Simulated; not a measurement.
# Eu2InPt2 (C2/c): melt, quench and glass, part 3 of 4

What does a liquid and a glass of the formula of Eu2InPt2 (C2/c) look like? Random packing, a short run at 2400 K, a quench and a relaxation.

DFT PBEsol, scalar-relativistic, plane waves, PAW. The steps go on from the part before.

## Step 13: Relaxing the quenched cell, volume free

Input file input.yaml:

```yaml
crystal:
  lattice:
    - [7.1764121416, 0.0, 0.0]
    - [0.0, 7.1764121416, 0.0]
    - [0.0, 0.0, 7.1764121416]
  atoms:
    - { symbol: Eu, position: [0.5475168826, 0.5452607881, 0.4573458172], spin: 7.34 }
    - { symbol: Eu, position: [0.0788245971, 0.2796931561, 0.8346129659], spin: 7.34 }
    - { symbol: Eu, position: [0.7548187592, 0.9984639324, 0.4683207802], spin: 7.34 }
    - { symbol: Eu, position: [0.4825559275, 0.9958997219, 0.0857959824], spin: 7.34 }
    - { symbol: Eu, position: [0.6156983315, 0.2756658336, 0.7821664221], spin: 7.34 }
    - { symbol: Eu, position: [0.0460255594, 0.7373897319, 0.8095843724], spin: 7.34 }
    - { symbol: In, position: [0.0579724487, 0.388319777, 0.4019477925] }
    - { symbol: In, position: [0.1650687206, 0.9009375877, 0.4359770059] }
    - { symbol: In, position: [0.8277865547, 0.6747902235, 0.1522334889] }
    - { symbol: Pt, position: [0.3621426974, 0.2004811614, 0.4994636329] }
    - { symbol: Pt, position: [0.774851526, 0.3020639395, 0.150994301] }
    - { symbol: Pt, position: [0.435131004, 0.4008059704, 0.0838200601] }
    - { symbol: Pt, position: [0.6617948054, 0.7833730061, 0.7762218673] }
    - { symbol: Pt, position: [0.2108398271, 0.6323807422, 0.1769148623] }
    - { symbol: Pt, position: [0.0217232447, 0.9990705596, 0.1051421197] }
basis:
  ecutwfc: 420
kpoints:
  mp_grid: { grid: [1, 1, 1] }
hamiltonian:
  xc: pbesol
scf:
  occupations: { method: gaussian, width: 0.05 }
  lower_state_search: "off"
output:
  forces: true
  stress: true
  eigenvalues: true
  populations: true
magnetization:
  spin_polarized: true
relax:
  adjacent_minimum: "off"
  f_tol: 0.05
  max_steps: 45
  cell: { stress_tol: 0.3, fix: [shape] }
```

Started as:

```bash
> dft run input.yaml --threads 8 --pin off --max-ram 14336MiB --backend cpu --events-out ev --progress --plain --runs-dir out
```

Standard output, shortened:

```text
Warning: RAYON_NUM_THREADS=8 ignored (pool sized by the plan → 8); use --threads N
Eu: projections on atomic orbitals take those of the free atom [Kr 4d10] 4f7 5s2 5p6 5d0 6s2, of charge +0.00 (hamiltonian.pseudopotentials.projection_atoms); the dataset's partial waves leave at most 1.0e-3 of an orbital's norm unspanned inside its sphere
[...]
Pseudopotentials: kind: paw
Pseudopotential: Eu, paw, valence charge 17, recommended cutoff 420 eV (normal), Eu.paw
[...]
spin-set hold released at iteration 16 (site moments' squared step at or under half its running peak, from the soft ceiling on): the magnetisation degrees of freedom join the quasi-Newton model from the next iteration; the mixer history was flushed
[...]
SCF iter  45: F=—  HF=-142872.350659 eV  |F-HF|=—  |Δ(HF+E_count)|=   1.88e-6  Δρ=3.15e-5 (↑3.15e-5 ↓1.08e-5)  dr2=8.89e-6  dr2_m=8.59e-7  M=42.825 μB ∫|m|=43.404 μB  β_m=0.15  ethr=8.57e-9  ⟨swp⟩=1.5  Hψ=344  notcnv=0  defer=49
```

## Step 14: The output, continued: the quenched cell relaxed, volume free

The log, continued:

```text
SCF iter  46: F=—  HF=-142872.350659 eV  |F-HF|=—  |Δ(HF+E_count)|=   4.42e-7  Δρ=1.86e-5 (↑1.86e-5 ↓9.57e-6)  dr2=3.71e-6  dr2_m=3.23e-7  M=42.824 μB ∫|m|=43.403 μB  β_m=0.33  ethr=3.57e-9  ⟨swp⟩=1.5  Hψ=304  notcnv=0  defer=49
SCF iter  47: F=—  HF=-142872.350659 eV  |F-HF|=—  |Δ(HF+E_count)|=   6.94e-8  Δρ=2.69e-5 (↑2.69e-5 ↓6.81e-6)  dr2=5.18e-6  dr2_m=6.10e-7  M=42.824 μB ∫|m|=43.403 μB  β_m=0.39  ethr=1.49e-9  ⟨swp⟩=1.5  Hψ=348  notcnv=0  defer=49
SCF iter  48: F=—  HF=-142872.350660 eV  |F-HF|=—  |Δ(HF+E_count)|=   7.69e-7  Δρ=8.58e-5 (↑8.58e-5 ↓6.04e-6)  dr2=3.22e-5  dr2_m=6.29e-6  M=42.825 μB ∫|m|=43.403 μB  β_m=0.25  ethr=1.49e-9  ⟨swp⟩=1.5  Hψ=346  notcnv=0  defer=49  recentre
SCF iter  49: F=—  HF=-142872.350659 eV  |F-HF|=—  |Δ(HF+E_count)|=   8.53e-7  Δρ=2.36e-5 (↑2.36e-5 ↓3.34e-6)  dr2=3.01e-6  dr2_m=4.57e-7  M=42.825 μB ∫|m|=43.404 μB  β_m=0.24  ethr=1.49e-9  ⟨swp⟩=2.0  Hψ=352  notcnv=0  defer=49
SCF iter  50: F=—  HF=-142872.350659 eV  |F-HF|=—  |Δ(HF+E_count)|=   3.76e-8  Δρ=3.08e-5 (↑3.08e-5 ↓2.98e-6)  dr2=4.50e-6  dr2_m=8.21e-7  M=42.824 μB ∫|m|=43.403 μB  β_m=0.17  ethr=1.21e-9  ⟨swp⟩=1.5  Hψ=348  notcnv=0  defer=49
SCF iter  51: F=—  HF=-142872.350659 eV  |F-HF|=—  |Δ(HF+E_count)|=   1.19e-7  Δρ=1.01e-5 (↑1.01e-5 ↓2.52e-6)  dr2=6.55e-7  dr2_m=8.16e-8  M=42.825 μB ∫|m|=43.403 μB  β_m=0.14  ethr=1.21e-9  ⟨swp⟩=1.0  Hψ=303  notcnv=0  defer=49
SCF iter  52: F=—  HF=-142872.350659 eV  |F-HF|=—  |Δ(HF+E_count)|=   2.61e-8  Δρ=4.71e-6 (↑4.71e-6 ↓1.96e-6)  dr2=2.34e-7  dr2_m=1.66e-8  M=42.825 μB ∫|m|=43.403 μB  β_m=0.13  ethr=2.63e-10  ⟨swp⟩=1.5  Hψ=304  notcnv=0  defer=49
SCF iter  53: F=—  HF=-142872.350659 eV  |F-HF|=—  |Δ(HF+E_count)|=   1.07e-8  Δρ=5.06e-6 (↑5.06e-6 ↓1.66e-6)  dr2=1.03e-7  dr2_m=2.72e-8  M=42.824 μB ∫|m|=43.403 μB  β_m=0.21  ethr=9.38e-11  ⟨swp⟩=2.0  Hψ=331  notcnv=0  defer=49
SCF iter  54: F=—  HF=-142872.350659 eV  |F-HF|=—  |Δ(HF+E_count)|=   5.24e-9  Δρ=5.46e-6 (↑5.46e-6 ↓1.28e-6)  dr2=1.36e-7  dr2_m=2.92e-8  M=42.825 μB ∫|m|=43.403 μB  β_m=0.25  ethr=4.02e-11  ⟨swp⟩=11.5  Hψ=1570  notcnv=0
SCF iter  55: F=—  HF=-142872.350659 eV  |F-HF|=—  |Δ(HF+E_count)|=   6.96e-9  Δρ=8.07e-6 (↑8.07e-6 ↓9.61e-7)  dr2=2.51e-7  dr2_m=5.82e-8  M=42.824 μB ∫|m|=43.403 μB  β_m=0.19  ethr=4.14e-11  ⟨swp⟩=1.5  Hψ=346  notcnv=0
SCF iter  56: F=-142872.350659 eV  HF=-142872.350659 eV  |F-HF|=3.51e-8  |Δ(HF+E_count)|=   2.44e-9  Δρ=2.83e-6 (↑2.83e-6 ↓5.03e-7)  dr2=4.39e-8  dr2_m=6.66e-9  M=42.825 μB ∫|m|=43.403 μB  ethr=4.02e-11  ⟨swp⟩=2.5  Hψ=887  notcnv=0
SCF 1 converged in 56 iterations: F = -142872.350659 eV  dr2 = 4.39e-8
relax step   1: F+E_penalty+E_count = -142872.35065881 eV  Δ(F+E_penalty+E_count) = +0.000e0 eV  max|allowed force component| = 1.565e0 eV/Å  Δτ_max = 0.0000 Å  P = +1.587 GPa  Ω = 369.592 Å³  fix = [alpha, beta, gamma, b/a, c/a]  reactions: b/a -2.181, c/a +3.332 GPa; alpha +2.164, beta +1.448, gamma -0.246 GPa/rad  (56 SCF iters, dr2 threshold 1.00e-7 eV, accepted)
[... from here on, the SCF cycles and remarks between the steps are left out ...]
relax step   2: F+E_penalty+E_count = -142873.47266709 eV  Δ(F+E_penalty+E_count) = -1.122e0 eV  max|allowed force component| = 7.074e-1 eV/Å  Δτ_max = 0.1949 Å  P = -0.443 GPa  Ω = 373.028 Å³  energy of the carried Pulay correction = -1.396e-3 eV  fix = [alpha, beta, gamma, b/a, c/a]  reactions: b/a -2.023, c/a +3.576 GPa; alpha +2.190, beta +1.123, gamma -0.666 GPa/rad  (41 SCF iters, dr2 threshold 1.50e-6 eV, accepted)
relax step   3: F+E_penalty+E_count = -142873.87370033 eV  Δ(F+E_penalty+E_count) = -4.010e-1 eV  max|allowed force component| = 3.383e-1 eV/Å  Δτ_max = 0.1954 Å  P = +0.643 GPa  Ω = 367.961 Å³  energy of the carried Pulay correction = +6.671e-4 eV  fix = [alpha, beta, gamma, b/a, c/a]  reactions: b/a -1.937, c/a +3.487 GPa; alpha +2.198, beta +0.646, gamma -0.491 GPa/rad  (41 SCF iters, dr2 threshold 1.50e-6 eV, accepted)
relax step   4: F+E_penalty+E_count = -142874.03400201 eV  Δ(F+E_penalty+E_count) = -1.603e-1 eV  max|allowed force component| = 2.164e-1 eV/Å  Δτ_max = 0.2000 Å  P = -0.056 GPa  Ω = 370.117 Å³  energy of the carried Pulay correction = -2.145e-4 eV  fix = [alpha, beta, gamma, b/a, c/a]  reactions: b/a -1.682, c/a +3.521 GPa; alpha +1.599, beta +0.098, gamma -0.365 GPa/rad  (33 SCF iters, dr2 threshold 1.50e-6 eV, accepted)
relax step   5: F+E_penalty+E_count = -142874.08356635 eV  Δ(F+E_penalty+E_count) = -4.956e-2 eV  max|allowed force component| = 1.283e-1 eV/Å  Δτ_max = 0.1253 Å  P = +0.109 GPa  Ω = 370.916 Å³  energy of the carried Pulay correction = -5.398e-4 eV  fix = [alpha, beta, gamma, b/a, c/a]  reactions: b/a -1.752, c/a +3.492 GPa; alpha +1.389, beta -0.408, gamma -0.355 GPa/rad  (27 SCF iters, dr2 threshold 1.50e-6 eV, accepted)
relax step   6: F+E_penalty+E_count = -142874.08297882 eV  Δ(F+E_penalty+E_count) = +5.875e-4 eV  max|allowed force component| = 1.684e-1 eV/Å  Δτ_max = 0.1035 Å  P = -0.093 GPa  Ω = 371.592 Å³  energy of the carried Pulay correction = -8.143e-4 eV  fix = [alpha, beta, gamma, b/a, c/a]  (24 SCF iters, dr2 threshold 1.03e-6 eV, rejected (line search))
relax step   7: F+E_penalty+E_count = -142874.10374531 eV  Δ(F+E_penalty+E_count) = -2.018e-2 eV  max|allowed force component| = 7.571e-2 eV/Å  Δτ_max = 0.0502 Å  P = -0.019 GPa  Ω = 371.522 Å³  energy of the carried Pulay correction = -7.859e-4 eV  fix = [alpha, beta, gamma, b/a, c/a]  reactions: b/a -1.653, c/a +3.329 GPa; alpha +1.442, beta -0.360, gamma -0.343 GPa/rad  (32 SCF iters, accepted)
relax step   8: F+E_penalty+E_count = -142874.10718739 eV  Δ(F+E_penalty+E_count) = -3.442e-3 eV  max|allowed force component| = 7.903e-2 eV/Å  Δτ_max = 0.0607 Å  P = +0.065 GPa  Ω = 370.835 Å³  energy of the carried Pulay correction = -5.067e-4 eV  fix = [alpha, beta, gamma, b/a, c/a]  reactions: b/a -1.520, c/a +3.169 GPa; alpha +1.616, beta -0.281, gamma -0.346 GPa/rad  (25 SCF iters, dr2 threshold 3.58e-7 eV, accepted)
relax step   9: F+E_penalty+E_count = -142874.11083214 eV  Δ(F+E_penalty+E_count) = -3.645e-3 eV  max|allowed force component| = 2.891e-2 eV/Å  Δτ_max = 0.0188 Å  P = +0.014 GPa  Ω = 371.114 Å³  energy of the carried Pulay correction = -6.203e-4 eV  fix = [alpha, beta, gamma, b/a, c/a]  reactions: b/a -1.488, c/a +3.157 GPa; alpha +1.601, beta -0.341, gamma -0.377 GPa/rad  (19 SCF iters, dr2 threshold 3.90e-7 eV, accepted)
relax step  10: F+E_penalty+E_count = -142874.11145162 eV  Δ(F+E_penalty+E_count) = -6.195e-4 eV  max|allowed force component| = 2.888e-2 eV/Å  Δτ_max = 0.0000 Å  P = +0.012 GPa  Ω = 371.114 Å³  fix = [alpha, beta, gamma, b/a, c/a]  reactions: b/a -1.487, c/a +3.156 GPa; alpha +1.602, beta -0.342, gamma -0.376 GPa/rad  stress off target by 1.19e-2 GPa on what of the cell is left free  SCF on the basis re-selected at this cell (its energy is not comparable with the rows above)  (7 SCF iters)
basis re-selected at this cell: Δ(F+E_penalty+E_count) = -6.195e-4 eV, ΔP = -0.002 GPa vs the last step (what re-selecting the basis moved, of the pressure what is left beyond the Pulay correction that the steps carried, after the strain that the cell walked since its last selection, with what the two solves' SCF thresholds leave and, on support functions, any second-order correction that the steps lacked; it is no measure of the basis error at this ecutwfc). The dense FFT grid was sized anew with the basis: this SCF ran on 50×50×50 points, the steps before it on 48×48×48, so part of this shift can come from that change (see relax.cell in the input reference). This SCF's stress stands 1.19e-2 GPa from its target on what of the cell is left free (relax.cell.stress_tol is 3.00e-1 GPa) and its largest allowed force component is 2.89e-2 eV/Å (relax.f_tol is 5.00e-2 eV/Å): within both
SCF converged after 7 iterations
Magnetization: 42.9992 μB (145.9996 up, 103.0004 down)
Absolute magnetization: 43.6052 μB (∫|ρ↑−ρ↓|, with the PAW one-centre terms)
Spin contamination: 0.1483 ħ² per cell (⟨S²⟩ above its minimum at these occupations)
Per-site moments (μB) at R_I (Å): [(6.644123066989806, 1.160299340075303), (6.649275650524529, 1.1913829506121894), (6.682006367338922, 1.1319141282092446), (6.738399676193171, 1.203297690899654), (6.684413698300428, 1.1810220082817342), (6.6847093810604665, 1.178044958591967), (0.003930082867054699, 1.1414009776808216), (0.03808956868875811, 1.0776724560452227), (0.03304148694332423, 1.1223463557145272), (-0.04635375997709049, 1.0968097232748555), (-0.01733835119552278, 1.0903454473245269), (-0.03524819838499145, 1.0674172166372367), (-0.03891056705083441, 1.1868017887339108), (0.008627044881090923, 1.0674172166372367), (-0.025011442683933068, 1.0776724560452227)]
Free energy (F): -142874.111452 eV
Harris-Foulkes:  -142874.111452 eV  (|F-HF|=3.03e-9)
Internal energy: -142874.109285 eV  (E = F + TS)
E sigma→0 (E₀):  -142874.110368 eV
Entropy (-TS):   -0.002167 eV (-0.144 meV/atom)
Fermi energy:    13.821116 eV
--- Per-component energies (eV) ---
  E_band       = -1472.282013
  E_kinetic    = 6717.125224
  E_local      = -28500.130316  (includes V_loc(G=0)·N_el)
  E_nonlocal   = 5127.820389
  E_hartree    = 11253.046678
  E_xc         = -3279.568923
  E_vxc        = -3355.700954  (∫ρ·V_xc dr)
  E_paw        = -105848.290331  (= ΣΔE_a)
  E_vpaw       = -3967.488923  (= ΣTr[D̂ρ^β])
  E_aug_tail   = 0.001192  (compensation charges beyond the density's cutoff)
  E_ewald      = -28350.063779
  E_core_change = 5.950581  (= ΣΔE_core)
  E_smearing   = -0.002167  (= −TS)
  E_closure    = -0.000000  (closes the sum)
  Σ components = -142874.111452   (vs F -142874.111452, Δ=0.00e0)
--- Forces (eV/Å), atoms counted from 1 ---
  atom   1  Eu     0.00679835    -0.01425838    -0.00925996
  atom   2  Eu    -0.00407455    -0.00626225    -0.00963823
  atom   3  Eu    -0.00871165     0.01045220     0.00122431
  atom   4  Eu     0.01263728     0.01028990     0.01359584
  atom   5  Eu     0.01070712    -0.00632241     0.00115921
  atom   6  Eu     0.00489404     0.01714350    -0.01878550
  atom   7  In     0.00310289     0.00593982     0.00629586
  atom   8  In    -0.00257631    -0.00564270    -0.00497439
  atom   9  In    -0.01783401     0.00218293    -0.02178693
  atom  10  Pt     0.00243427     0.00355945    -0.01234394
  atom  11  Pt    -0.02887971    -0.01416368    -0.01384884
  atom  12  Pt     0.01094719    -0.02282110     0.02721226
  atom  13  Pt     0.01125862    -0.00869000     0.02106856
  atom  14  Pt    -0.01885732     0.00443816     0.01277614
  atom  15  Pt     0.01816420     0.02416137     0.00730597
  max |Σ_I F_I| component: 1.04e-5 eV/Å
--- Stress (GPa, compression-positive) ---
       -1.657268       0.375643       0.342147
        0.375643      -1.475234      -1.601527
        0.342147      -1.601527       3.168072
  P = ⅓ Tr σ = 0.0119 GPa (0.119 kbar)
--- Band table (eV) ---
  k-point 0 ↑: bands = ["-84.3845", "-84.3278", "-84.3131", "-84.3048", "-84.2292", "-84.1471", "-38.7689", "-38.6632", "-38.6039", "-38.5630", "-38.5580", "-38.5511", "-38.5266", "-38.5253", "-38.5072", "-38.4686", "-38.4593", "-38.4499", "-38.4088", "-38.3899", "-38.3673", "-38.3394", "-38.3136", "-38.2518", "-27.5023", "-27.3850", "-27.3329", "-27.3192", "-27.2994", "-27.2113", "-6.5956", "-6.4633", "-6.4129", "-6.3823", "-6.3459", "-6.3034", "-6.2713", "-6.2548", "-6.2020", "-6.1852", "-6.0888", "-6.0466", "-6.0126", "-5.9592", "-5.9302", "-5.9206", "-5.8238", "-5.7854", "-0.6154", "-0.5752", "-0.5502", "-0.5088", "-0.4921", "-0.4726", "-0.4472", "-0.4304", "-0.4038", "-0.3695", "-0.3219", "-0.2859", "-0.2485", "-0.2320", "-0.2197", "5.7368", "7.5091", "8.1156", "8.6055", "8.9972", "9.2360", "9.4946", "9.5665", "9.7511", "9.9352", "9.9831", "10.1128", "10.1453", "10.2083", "10.2921", "10.4022", "10.4070", "10.4261", "10.5627", "10.6274", "10.6547", "10.7252", "10.7854", "10.9173", "10.9447", "10.9951", "11.0446", "11.1851", "11.2087", "11.3872", "11.4421", "11.5285", "11.7707", "11.8754", "11.9947", "12.1103", "12.3052", "12.3944", "12.6806", "12.7802", "12.9837", "13.1620", "13.2606", "13.2964", "13.3199", "13.3346", "13.3713", "13.3760", "13.3820", "13.4098", "13.4153", "13.4200", "13.4254", "13.4353", "13.4483", "13.4527", "13.4564", "13.4668", "13.4710", "13.4798", "13.4839", "13.4988", "13.5091", "13.5163", "13.5204", "13.5380", "13.5473", "13.5483", "13.5550", "13.5665", "13.5771", "13.5885", "13.5961", "13.5996", "13.6081", "13.6127", "13.6265", "13.6320", "13.6538", "13.6641", "13.6760", "13.7205", "13.7373", "13.9031", "13.9381", "14.1584", "14.2908", "14.3299", "14.8199", "14.9696", "15.3342", "15.5005", "15.6077", "15.7579", "15.7765", "16.0416", "16.1153", "16.3372", "16.5322", "16.7531", "16.9484", "17.2185", "17.3737", "17.4526", "17.7025", "17.8069", "17.9433", "18.0562", "18.2475", "18.3513", "18.4014", "18.5666", "18.7980"]
[... 1 line left out ...]
--- Relaxed structure (9 steps of the walk, 8 accepted, 1 SCFs on fresh bases) ---
  F+E_penalty+E_count = -142874.11145162 eV   max|allowed force component| = 2.888e-2 eV/Å   (the final SCF, on the basis selected at the relaxed cell)
  cell:  # Å, volume = 371.1142 Å³
    - [7.186253573513446, -9.11937139413144e-113, -5.090299493129951e-113]
    - [-9.11937139413144e-113, 7.186253573513446, -1.5761478185290924e-112]
    - [-5.090299493129951e-113, -1.5761478185290924e-112, 7.186253573513446]
  atoms:
    - { symbol: Eu, position: [0.4999263017571442, 0.5825250569473533, 0.4412847941464289] }
    - { symbol: Eu, position: [0.13595701317700404, 0.28740185500364585, 0.8552873257048945] }
    - { symbol: Eu, position: [0.7252377895317333, 1.0093837051709886, 0.4562323597332546] }
    - { symbol: Eu, position: [0.4624021593935396, 0.9528401643280813, 0.06081640475516235] }
    - { symbol: Eu, position: [0.6588899875587447, 0.3343072435810192, 0.7997210767997804] }
    - { symbol: Eu, position: [0.07106279349102768, 0.7527564674290517, 0.7846361924222193] }
    - { symbol: In, position: [0.046854268521411384, 0.3933873656267789, 0.41682805587339955] }
    - { symbol: In, position: [0.1730777459451473, 0.9287758493739703, 0.42190047391474] }
    - { symbol: In, position: [0.8147469402339155, 0.640409596696079, 0.12759298385861131] }
    - { symbol: Pt, position: [0.370432669154648, 0.2206011686495015, 0.5349975887682193] }
    - { symbol: Pt, position: [0.7768622484844536, 0.2628325513126559, 0.17533358362440818] }
    - { symbol: Pt, position: [0.4279575655739386, 0.3667264852321003, 0.12275461290335848] }
    - { symbol: Pt, position: [0.6686740703360521, 0.7546905371546179, 0.7727811088035047] }
    - { symbol: Pt, position: [0.19259746921872442, 0.637725786709787, 0.15152634555308644] }
    - { symbol: Pt, position: [0.018071863522515507, 0.9902322981843692, 0.09884856393893147] }
--- Löwdin populations: 15 sites ---
  site symbol       q [e]    m [muB]
     0     Eu     17.2133     7.0627
     1     Eu     17.1359     7.0670
     2     Eu     17.2128     7.3069
     3     Eu     16.9685     7.1263
     4     Eu     17.1060     7.0715
     5     Eu     17.1165     7.0776
     6     In     13.0469     0.0427
     7     In     13.0954     0.1988
     8     In     13.0857     0.1828
     9     Pt     17.7949    -0.0611
    10     Pt     17.7823    -0.0190
    11     Pt     17.6720    -0.0490
    12     Pt     17.7706    -0.0783
    13     Pt     17.8055     0.0166
    14     Pt     17.6901    -0.0420
  spilling = 0.002022 (of n_electrons = 249.000000)
```

It took 52 s on 8 threads of Arm Neoverse V2, shared host; peak memory 0.78 GiB.

The steps of the relaxation:

```csv
step,energy from step 1 (eV/cell),largest force component (eV/Å),pressure (GPa),volume (Å³)
1,0.0000,1.5653,1.59,369.59
2,-1.1220,0.7074,-0.44,373.03
3,-1.5230,0.3383,0.64,367.96
4,-1.6833,0.2164,-0.06,370.12
5,-1.7329,0.1283,0.11,370.92
6x,-1.7323,0.1684,-0.09,371.59
7,-1.7531,0.0757,-0.02,371.52
8,-1.7565,0.0790,0.07,370.83
9,-1.7602,0.0289,0.01,371.11
10,-1.7608,0.0289,0.01,371.11
```

Step 1 is the start. Step 10 repeats the geometry before on a plane-wave basis chosen anew for that cell, so the energy can jump there without any move; the table keeps such jumps. 1 step was tried and not accepted (6; marked x where the table lists them).

| input's cell | before | after | change |
| --- | --- | --- | --- |
| a (Å) | 7.176 | 7.186 | +0.1 % |
| b (Å) | 7.176 | 7.186 | +0.1 % |
| c (Å) | 7.176 | 7.186 | +0.1 % |
| volume (Å³/atom) | 24.64 | 24.74 | +0.4 % |

Largest move: Eu5, 0.54 Å, apart from the change of the cell.

[end of part 3 of 4]
